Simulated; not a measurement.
# BaTiO3: substituted relatives, part 4 of 4

Aim: put other elements on the sites of BaTiO3 (Ti → Ru), relax each crystal within the symmetry of the start, and see how size, gap and stability follow.

DFT r2SCAN, scalar-relativistic, plane waves, PAW.

## (8) The relaxation (BaRuO3)

input.yaml

```yaml
crystal:
  lattice:
    - [4.0282078408, 0.0, 0.0]
    - [0.0, 2.8484225142, 2.8484748278]
    - [0.0, -2.8484225142, 2.8484748278]
  atoms:
    - { symbol: Ba, position: [0.0, -0.004040955, -0.004040955] }
    - { symbol: Ru, position: [0.5, 0.4958905776, 0.4958905776], spin: 1.58 }
    - { symbol: O, position: [0.5, 0.9960168978, 0.496000532], spin: 0.22 }
    - { symbol: O, position: [0.5, 0.496000532, 0.9960168978], spin: 0.22 }
    - { symbol: O, position: [0.0, 0.4960329474, 0.4960329474], spin: 0.22 }
basis:
  ecutwfc: 500
kpoints:
  mp_grid: { grid: [10, 10, 10] }
hamiltonian:
  xc: r2scan
scf:
  occupations: { method: gaussian, width: 0.1 }
output:
  forces: true
  stress: true
  eigenvalues: true
  populations: true
magnetization:
  spin_polarized: true
relax:
  adjacent_minimum: "off"
  f_tol: 0.01
  max_steps: 60
  cell: { stress_tol: 0.1 }
```

Started as:

```sh
dft run input.yaml --threads 1 --pin off --max-ram 2560MiB --backend cpu --events-out ev --progress --plain --runs-dir out
```

The program printed:

```text
Warning: RAYON_NUM_THREADS=1 ignored (pool sized by the plan → 1); use --threads N
Engine: dft, x86_64-unknown-linux-gnu
Pseudopotentials: kind: paw
Pseudopotential: Ba, paw, valence charge 10, recommended cutoff 500 eV (meta_gga), Ba.paw
Pseudopotential: Ru, paw, valence charge 16, recommended cutoff 500 eV (meta_gga), Ru.paw
Pseudopotential: O, paw, valence charge 6, recommended cutoff 500 eV (meta_gga), O.paw
Functional definition: r2SCAN
  parameter k0 = 0.174
  parameter k1 = 0.065
  parameter a1 = 4.9479
  exchange = r2scan_x(k0 = k0, k1 = k1, a1 = a1)
  correlation = r2scan_c
Crystal: 5 atoms, lattice volume = 65.367 Å³
Basis set: ecut = 500 eV, 1647 PW (Γ), exchange–correlation on 120×120×120 points (64 copies of the dense FFT grid, shifted against one another)
Bands: 29, of which v1, the nominal top of the filled ones, is band 22 counted from 1 (21 counted from 0)
Symmetry: 4 space group operations
Space group: Amm2 (ITA 38), of the structure as read, at distance tolerance 4.0e-5 Å
Magnetic group: BNS 38.187 (UNI 285), of the structure as read, at distance tolerance 4.0e-5 Å
k-points: 186 of 1000 (time reversal used)
Non-local potential: Ba, projectors of the file, l = 0: 3, l = 1: 2, l = 2: 2, l = 3: 2
Non-local potential: Ru, projectors of the file, l = 0: 3, l = 1: 2, l = 2: 2, l = 3: 1
Non-local potential: O, projectors of the file, l = 0: 2, l = 1: 2, l = 2: 1
PAW form: soft (Blöchl's): semilocal exchange-correlation on the pseudo side does not see the compensation charge
PAW frozen core: Ba, regenerated for the run's functional (the file was generated under x = pbe(κ = 0.804, μ = 0.2195149727645171), c = pbe(β = 0.06672455060314922))
PAW frozen core: Ru, regenerated for the run's functional (the file was generated under x = pbe(κ = 0.804, μ = 0.2195149727645171), c = pbe(β = 0.06672455060314922))
PAW frozen core: O, regenerated for the run's functional (the file was generated under x = pbe(κ = 0.804, μ = 0.2195149727645171), c = pbe(β = 0.06672455060314922))
PAW one-centre angular grid: Ba, 302 points (default); XC on 160 Gauss nodes
PAW one-centre angular grid: Ru, 590 points (default); XC on 160 Gauss nodes
PAW one-centre angular grid: O, 302 points (default); XC on 160 Gauss nodes
Initial density: superposition of atomic densities (chi_scale 0.1, normalization cell, long waves kept (reshape's long-wave potential 0.00 eV rms))
Starting moments: Σ|m| = 2.24 μB on 4 of 5 sites
Initial wavefunctions: pseudopotential atomic-orbital guess
Functional: x = r2scan, c = r2scan; τ floored in thin density (d = 2e-4 eV/Å³)
SCF iter   1: F=—  HF=-13559.596393 eV  |F-HF|=—  |Δ(HF+E_count)|=         —  Δρ=4.90e-2 (↑4.90e-2 ↓4.07e-2)  dr2=7.08e0  dr2_τ=5.99e-2  dr2_m=1.17e-1  M=1.918 μB ∫|m|=1.946 μB  β_m=1.00  ethr=3.10e-3  ⟨swp⟩=9.5  Hψ=59000  notcnv=0
Mixer restart at iter 1: flushing history
preconditioner: auto → Kerker (q_TF=auto, 2.554 Å⁻¹)  [metal: Δε(μ)=0.017 eV  Ē_g=12.376 eV  σ=0.100 eV  W_gap=0.10  n_scr=18 (ndim 8)  ℏωp=26.8 eV  f_vac=0.000  D(μ)=2.47/eV (n_scr^D=18)]
spin=Collinear: Kerker preconditioning applied to the charge; magnetization (m = ρ↑ − ρ↓) channel mixes plain (no charge-response kernel on spin).
SCF iter   2: F=—  HF=-13560.427931 eV  |F-HF|=—  |Δ(HF+E_count)|=   8.32e-1  Δρ=3.03e-2 (↑3.02e-2 ↓3.03e-2)  dr2=3.72e0  dr2_τ=1.22e-2  dr2_m=1.96e-2  M=2.045 μB ∫|m|=2.089 μB  β_m=0.56  ethr=3.10e-3  ⟨swp⟩=2.9  Hψ=21478  notcnv=0  defer=668  κ⁻¹=1.0e0(r=1)
SCF iter   3: F=—  HF=-13562.531814 eV  |F-HF|=—  |Δ(HF+E_count)|=    2.10e0  Δρ=2.08e-2 (↑1.67e-2 ↓2.08e-2)  dr2=1.24e0  dr2_τ=3.52e-3  dr2_m=3.27e-2  M=2.135 μB ∫|m|=2.225 μB  β_m=1.00  ethr=3.10e-3  ⟨swp⟩=3.5  Hψ=22728  notcnv=0  defer=680  κ⁻¹=4.5e-2(r=2)
SCF iter   4: F=—  HF=-13563.237656 eV  |F-HF|=—  |Δ(HF+E_count)|=   7.06e-1  Δρ=1.02e-2 (↑9.02e-3 ↓1.02e-2)  dr2=2.89e-1  dr2_τ=3.78e-3  dr2_m=1.68e-3  M=2.167 μB ∫|m|=2.231 μB  β_m=1.00  ethr=2.81e-3  ⟨swp⟩=2.5  Hψ=19918  notcnv=0  defer=782  κ⁻¹=3.1e-2(r=3)
SCF iter   5: F=—  HF=-13562.945649 eV  |F-HF|=—  |Δ(HF+E_count)|=         —  Δρ=6.58e-3 (↑6.58e-3 ↓5.81e-3)  dr2=5.70e-2  dr2_τ=1.40e-3  dr2_m=1.19e-3  M=2.213 μB ∫|m|=2.266 μB  β_m=1.00  ethr=6.57e-4  ⟨swp⟩=2.4  Hψ=19639  notcnv=0  defer=776
Mixer restart at iter 5: flushing history
SCF iter   6: F=—  HF=-13563.038999 eV  |F-HF|=—  |Δ(HF+E_count)|=   9.34e-2  Δρ=5.23e-3 (↑5.23e-3 ↓4.74e-3)  dr2=4.04e-2  dr2_τ=7.50e-4  dr2_m=2.27e-4  M=2.239 μB ∫|m|=2.296 μB  β_m=1.00  ethr=1.30e-4  ⟨swp⟩=1.2  Hψ=12796  notcnv=0  defer=749  κ⁻¹=1.0e0(r=1)
SCF iter   7: F=—  HF=-13563.159930 eV  |F-HF|=—  |Δ(HF+E_count)|=   1.21e-1  Δρ=3.33e-3 (↑2.36e-3 ↓3.33e-3)  dr2=1.86e-2  dr2_τ=2.22e-4  dr2_m=3.63e-4  M=2.255 μB ∫|m|=2.319 μB  β_m=1.00  ethr=9.19e-5  ⟨swp⟩=2.0  Hψ=19906  notcnv=0  defer=749  κ⁻¹=3.8e-2(r=2)
SCF iter   8: F=—  HF=-13563.184649 eV  |F-HF|=—  |Δ(HF+E_count)|=   2.47e-2  Δρ=1.73e-3 (↑1.73e-3 ↓1.14e-3)  dr2=3.60e-3  dr2_τ=9.90e-5  dr2_m=4.48e-4  M=2.251 μB ∫|m|=2.310 μB  β_m=1.00  ethr=4.23e-5  ⟨swp⟩=2.1  Hψ=19538  notcnv=0  defer=752  κ⁻¹=2.1e-2(r=3)
SCF iter   9: F=—  HF=-13563.186233 eV  |F-HF|=—  |Δ(HF+E_count)|=   1.58e-3  Δρ=1.04e-3 (↑1.04e-3 ↓8.78e-4)  dr2=1.26e-3  dr2_τ=4.04e-5  dr2_m=9.38e-5  M=2.253 μB ∫|m|=2.313 μB  β_m=1.00  ethr=8.18e-6  ⟨swp⟩=2.2  Hψ=18540  notcnv=0  defer=743  κ⁻¹=1.5e-2(r=4)
SCF iter  10: F=—  HF=-13563.186643 eV  |F-HF|=—  |Δ(HF+E_count)|=   4.10e-4  Δρ=5.22e-4 (↑4.88e-4 ↓5.22e-4)  dr2=4.00e-4  dr2_τ=9.07e-6  dr2_m=5.67e-6  M=2.255 μB ∫|m|=2.316 μB  β_m=1.00  ethr=2.86e-6  ⟨swp⟩=1.9  Hψ=14128  notcnv=0  defer=744  κ⁻¹=3.1e-3(r=5)
SCF iter  11: F=—  HF=-13563.186733 eV  |F-HF|=—  |Δ(HF+E_count)|=   8.97e-5  Δρ=1.84e-4 (↑1.84e-4 ↓1.56e-4)  dr2=7.62e-5  dr2_τ=1.15e-6  dr2_m=4.63e-6  M=2.255 μB ∫|m|=2.317 μB  β_m=1.00  ethr=9.08e-7  ⟨swp⟩=2.7  Hψ=18868  notcnv=0  defer=743  κ⁻¹=2.7e-4(r=6)
SCF iter  12: F=—  HF=-13563.186747 eV  |F-HF|=—  |Δ(HF+E_count)|=   1.45e-5  Δρ=9.29e-5 (↑6.80e-5 ↓9.29e-5)  dr2=1.90e-5  dr2_τ=2.54e-7  dr2_m=5.28e-7  M=2.255 μB ∫|m|=2.316 μB  β_m=1.00  ethr=1.73e-7  ⟨swp⟩=2.6  Hψ=18496  notcnv=0  defer=743  κ⁻¹=9.0e-5(r=7)
SCF iter  13: F=—  HF=-13563.186747 eV  |F-HF|=—  |Δ(HF+E_count)|=   3.86e-7  Δρ=6.06e-5 (↑4.09e-5 ↓6.06e-5)  dr2=2.43e-6  dr2_τ=7.93e-8  dr2_m=3.33e-7  M=2.255 μB ∫|m|=2.316 μB  β_m=1.00  ethr=4.32e-8  ⟨swp⟩=2.0  Hψ=16606  notcnv=0  defer=743  κ⁻¹=4.5e-5(r=8)
SCF iter  14: F=—  HF=-13563.186752 eV  |F-HF|=—  |Δ(HF+E_count)|=   4.62e-6  Δρ=3.08e-5 (↑2.51e-5 ↓3.08e-5)  dr2=5.69e-7  dr2_τ=2.07e-8  dr2_m=4.22e-8  M=2.255 μB ∫|m|=2.316 μB  β_m=1.00  ethr=5.53e-9  ⟨swp⟩=2.3  Hψ=18385  notcnv=0  defer=743  κ⁻¹=1.4e-5(r=8)
SCF iter  15: F=—  HF=-13563.186755 eV  |F-HF|=—  |Δ(HF+E_count)|=   3.01e-6  Δρ=1.40e-5 (↑1.40e-5 ↓1.28e-5)  dr2=1.11e-7  dr2_τ=6.12e-9  dr2_m=1.04e-8  M=2.255 μB ∫|m|=2.316 μB  β_m=1.00  ethr=1.29e-9  ⟨swp⟩=2.0  Hψ=18727  notcnv=0  defer=743  κ⁻¹=3.7e-6(r=8)
SCF iter  16: F=—  HF=-13563.186755 eV  |F-HF|=—  |Δ(HF+E_count)|=   7.88e-7  Δρ=5.82e-6 (↑5.82e-6 ↓4.44e-6)  dr2=2.18e-8  dr2_τ=1.29e-9  dr2_m=1.26e-9  M=2.255 μB ∫|m|=2.316 μB  β_m=1.00  ethr=2.53e-10  ⟨swp⟩=2.1  Hψ=17880  notcnv=0  defer=743  κ⁻¹=1.0e-5(r=8)
SCF iter  17: F=-13563.186756 eV  HF=-13563.186756 eV  |F-HF|=4.11e-9  |Δ(HF+E_count)|=   9.31e-8  Δρ=2.98e-6 (↑2.78e-6 ↓2.98e-6)  dr2=1.05e-8  dr2_τ=5.25e-10  dr2_m=4.86e-10  M=2.255 μB ∫|m|=2.316 μB  ethr=4.96e-11  ⟨swp⟩=10.6  Hψ=53815  notcnv=0
SCF 1 converged in 17 iterations: F = -13563.186756 eV  dr2 = 1.05e-8
relax step   1: F+E_penalty+E_count = -13563.18675554 eV  Δ(F+E_penalty+E_count) = +0.000e0 eV  max|allowed force component| = 6.591e-3 eV/Å  Δτ_max = 0.0000 Å  P = -1.029 GPa  Ω = 65.367 Å³  (17 SCF iters, dr2 threshold 1.00e-7 eV, accepted)
[... 17 lines left out ...]
relax step   2: F+E_penalty+E_count = -13563.18816718 eV  Δ(F+E_penalty+E_count) = -1.412e-3 eV  max|allowed force component| = 4.510e-3 eV/Å  Δτ_max = 0.0002 Å  P = +0.166 GPa  Ω = 64.928 Å³  energy of the carried Pulay correction = +2.183e-4 eV  (10 SCF iters, dr2 threshold 5.00e-7 eV, accepted)
[... 13 lines left out ...]
relax step   3: F+E_penalty+E_count = -13563.18816811 eV  Δ(F+E_penalty+E_count) = -9.210e-7 eV  max|allowed force component| = 6.084e-3 eV/Å  Δτ_max = 0.0006 Å  P = -0.001 GPa  Ω = 64.988 Å³  energy of the carried Pulay correction = +1.882e-4 eV  (9 SCF iters, dr2 threshold 7.04e-8 eV, accepted)
[... 16 lines left out ...]
relax step   4: F+E_penalty+E_count = -13563.18797421 eV  Δ(F+E_penalty+E_count) = +1.939e-4 eV  max|allowed force component| = 6.084e-3 eV/Å  Δτ_max = 0.0000 Å  P = +0.000 GPa  Ω = 64.988 Å³  stress off target by 1.77e-3 GPa  SCF on the basis re-selected at this cell (its energy is not comparable with the rows above)  (12 SCF iters)
basis re-selected at this cell: Δ(F+E_penalty+E_count) = +1.939e-4 eV, ΔP = +0.002 GPa vs the last step (what re-selecting the basis moved, of the pressure what is left beyond the Pulay correction that the steps carried, after the strain that the cell walked since its last selection, with what the two solves' SCF thresholds leave and, on support functions, any second-order correction that the steps lacked; it is no measure of the basis error at this ecutwfc). This SCF's stress stands 1.77e-3 GPa from its target on what of the cell is left free (relax.cell.stress_tol is 1.00e-1 GPa) and its largest allowed force component is 6.08e-3 eV/Å (relax.f_tol is 1.00e-2 eV/Å): within both
SCF converged after 12 iterations
Stability not checked: this state was not tested for a lower state beside it, because the mixer in use, unlike msr1, does not test its closes by its own steps (another_mixer; see scf.mixing.algorithm and scf.lower_state_search)
Magnetization: 2.2523 μB (23.1262 up, 20.8738 down)
Absolute magnetization: 2.3151 μB (∫|ρ↑−ρ↓|, with the PAW one-centre terms)
Spin contamination: 0.0095 ħ² per cell (⟨S²⟩ above its minimum at these occupations)
Per-site moments (μB) at R_I (Å): [(0.005015581106223482, 1.172627074633983), (1.2784066083779517, 0.8290769314817005), (0.19268695165287028, 0.8290769314817005), (0.1926869516528705, 0.8290769314817005), (0.19273008466408778, 0.8292179579512924)]
Free energy (F): -13563.187974 eV
Harris-Foulkes:  -13563.187974 eV  (|F-HF|=9.09e-12)
Internal energy: -13563.179256 eV  (E = F + TS)
E sigma→0 (E₀):  -13563.183615 eV
Entropy (-TS):   -0.008719 eV (-1.744 meV/atom)
Fermi energy:    13.025870 eV
--- Per-component energies (eV) ---
  E_band       = -188.223597
  E_kinetic    = 1208.548976
  E_local      = -3169.734761  (includes V_loc(G=0)·N_el)
  E_nonlocal   = 542.983915
  E_hartree    = 1143.924048
  E_xc         = -561.583945
  E_vxc        = -729.765926  (∫ρ·V_xc dr)
  E_paw        = -9210.033973  (= ΣΔE_a)
  E_vpaw       = -373.324992  (= ΣTr[D̂ρ^β])
  E_aug_tail   = 0.003305  (compensation charges beyond the density's cutoff)
  E_vtau       = 45.217895  (kinetic-family band-sum trace: ∫τ·v_τ [+ j·A + Jᵃ·Aᵃ] dr)
  E_ewald      = -3516.950459
  E_core_change = -0.336362  (= ΣΔE_core)
  E_smearing   = -0.008719  (= −TS)
  E_closure    = -0.000000  (closes the sum)
  Σ components = -13563.187974   (vs F -13563.187974, Δ=0.00e0)
--- Forces (eV/Å), atoms counted from 1 ---
  atom   1  Ba    -0.00000000    -0.00000000    -0.00255987
  atom   2  Ru     0.00000000     0.00000000     0.00608494
  atom   3  O     -0.00000000    -0.00162247    -0.00167716
  atom   4  O     -0.00000000     0.00162247    -0.00167716
  atom   5  O      0.00000000    -0.00000000    -0.00016667
  max |Σ_I F_I| component: 4.07e-6 eV/Å
--- Stress (GPa, compression-positive) ---
        0.001769      -0.000000       0.000000
       -0.000000       0.000722      -0.000000
        0.000000      -0.000000      -0.001141
  P = ⅓ Tr σ = 0.0004 GPa (0.004 kbar)
--- Band table (eV; the first three rows and the last of 372) ---
  k-point 0 ↑: bands = ["-64.1801", "-33.4114", "-33.4114", "-33.4114", "-14.2369", "-7.2800", "-6.7627", "-6.7626", "0.9806", "0.9806", "0.9806", "8.2691", "8.2691", "8.2691", "9.3234", "9.3235", "9.3235", "9.4663", "9.4663", "9.4664", "10.3941", "10.3941", "10.3941", "12.4543", "12.4545", "16.7603", "16.7604", "18.8805", "20.2880"]
[... 3 lines left out ...]
--- Relaxed structure (3 steps of the walk, 3 accepted, 1 SCFs on fresh bases) ---
  F+E_penalty+E_count = -13563.18797421 eV   max|allowed force component| = 6.084e-3 eV/Å   (the final SCF, on the basis selected at the relaxed cell)
  cell:  # Å, volume = 64.9882 Å³
    - [4.020450592811565, 4.329233924991222e-19, 8.65383753789726e-19]
    - [9.180689585374014e-19, 2.842907795578749, 2.842936484937419]
    - [3.058121997732159e-19, -2.842907795578749, 2.842936484937419]
  atoms:
    - { symbol: Ba, position: [-5.1792435461983845e-21, -0.0039749836170417845, -0.0039749836170417845] }
    - { symbol: Ru, position: [0.5, 0.4959055028977237, 0.4959055028977237] }
    - { symbol: O, position: [0.5, 0.9959965550311021, 0.49598381964977967] }
    - { symbol: O, position: [0.5, 0.49598381964977967, 0.9959965550311021] }
    - { symbol: O, position: [3.441888203664353e-21, 0.4959891058384365, 0.4959891058384365] }
--- Löwdin populations: 5 sites ---
  site symbol       q [e]    m [muB]
     0     Ba      8.2182     0.0129
     1     Ru     14.7132     1.4957
     2      O      6.8951     0.2394
     3      O      6.8951     0.2394
     4      O      6.8951     0.2394
  spilling = 0.008712 (of n_electrons = 44.000000)
```

It took 12 min on 1 thread of Intel Xeon Platinum 8259CL at 2.50GHz (Skylake/Cascade Lake), shared host; peak memory 1 GiB.

Relaxation path:

```
step  energy from step 1 (eV/cell)  largest force component (eV/Å)  pressure (GPa)  volume (Å³)
   1                        0.0000                          0.0066           -1.03        65.37
   2                       -0.0014                          0.0045            0.17        64.93
   3                       -0.0014                          0.0061            0.00        64.99
   4                       -0.0012                          0.0061            0.00        64.99
```

Step 1 is the start. Step 4 repeats the geometry before it on a plane-wave basis chosen anew for that cell, so its energy need not be comparable with the rows above.

|  | before | after | change |
| --- | --- | --- | --- |
| a (Å) | 4.028 | 4.020 | -0.2 % |
| b (Å) | 4.028 | 4.020 | -0.2 % |
| c (Å) | 4.028 | 4.020 | -0.2 % |
| volume (Å³/atom) | 13.07 | 13.00 | -0.6 % |
| shortest distance (Å) | 2.014 | 2.010 | -0.2 % |
| space group (0.01 Å) | Pm-3m | Pm-3m | same |

Per atom:

```tsv
atom	moment in the atom's sphere (μB)	Löwdin electrons
Ba1	0.01	8.22
Ru2	1.28	14.71
O3	0.19	6.90
O4	0.19	6.90
O5	0.19	6.89
```

The Löwdin counts miss 0.38 of the 44 electrons, which the atomic orbitals do not span, so they are no charges.

## (9) Side by side

```tsv
swap	formula	volume (Å³/atom)	a (Å)	b (Å)	c (Å)	gap (eV)	space group	ΔH_f (eV/atom)	moment (μB/cell)
none	BaTiO3	13.02	3.963	4.053	4.053	2.66 i	Amm2 (38)	-3.412	0.00
Ti → Ru	BaRuO3	13.00	4.020	4.020	4.020	metal	Pm-3m (221)	-2.014	2.25
```

Lengths are those of the computed cell. Gaps are Kohn-Sham gaps over the whole zone (d direct, i indirect). ΔH_f is taken against the elements in their standard states, computed with the same functional; temperature and zero-point motion are left out.

## (10) What came out

This closing draws on all 4 parts. Changes of volume or cell count from the first structure of part 1.

| quantity | value |
| --- | --- |
| relaxed cell (conventional) | a = 3.963 Å, b = 5.716 Å, c = 5.748 Å, α = 90.00°, β = 90.00°, γ = 90.00° |
| space group (0.01 Å) | Amm2 (No. 38) |
| volume | 13.02 Å³/atom |
| formation energy (elements from runs with the same settings, not shown) | -3.41 eV/atom |
| Ti → Ru (BaRuO3) | 13.00 Å³/atom, gap none (metal), ΔH_f -2.01 eV/atom |

In words: Relaxation lowered the volume by 0.7 %. Some of these crystals carry a moment and others none. The start has a gap, but BaRuO3 comes out metallic. BaTiO3 has the lowest formation energy in this structure (-3.41 eV/atom). A negative value alone does not show stability: other structures and competing compounds were not computed. Other magnetic orders or occupations could lie lower; they were not searched in full.
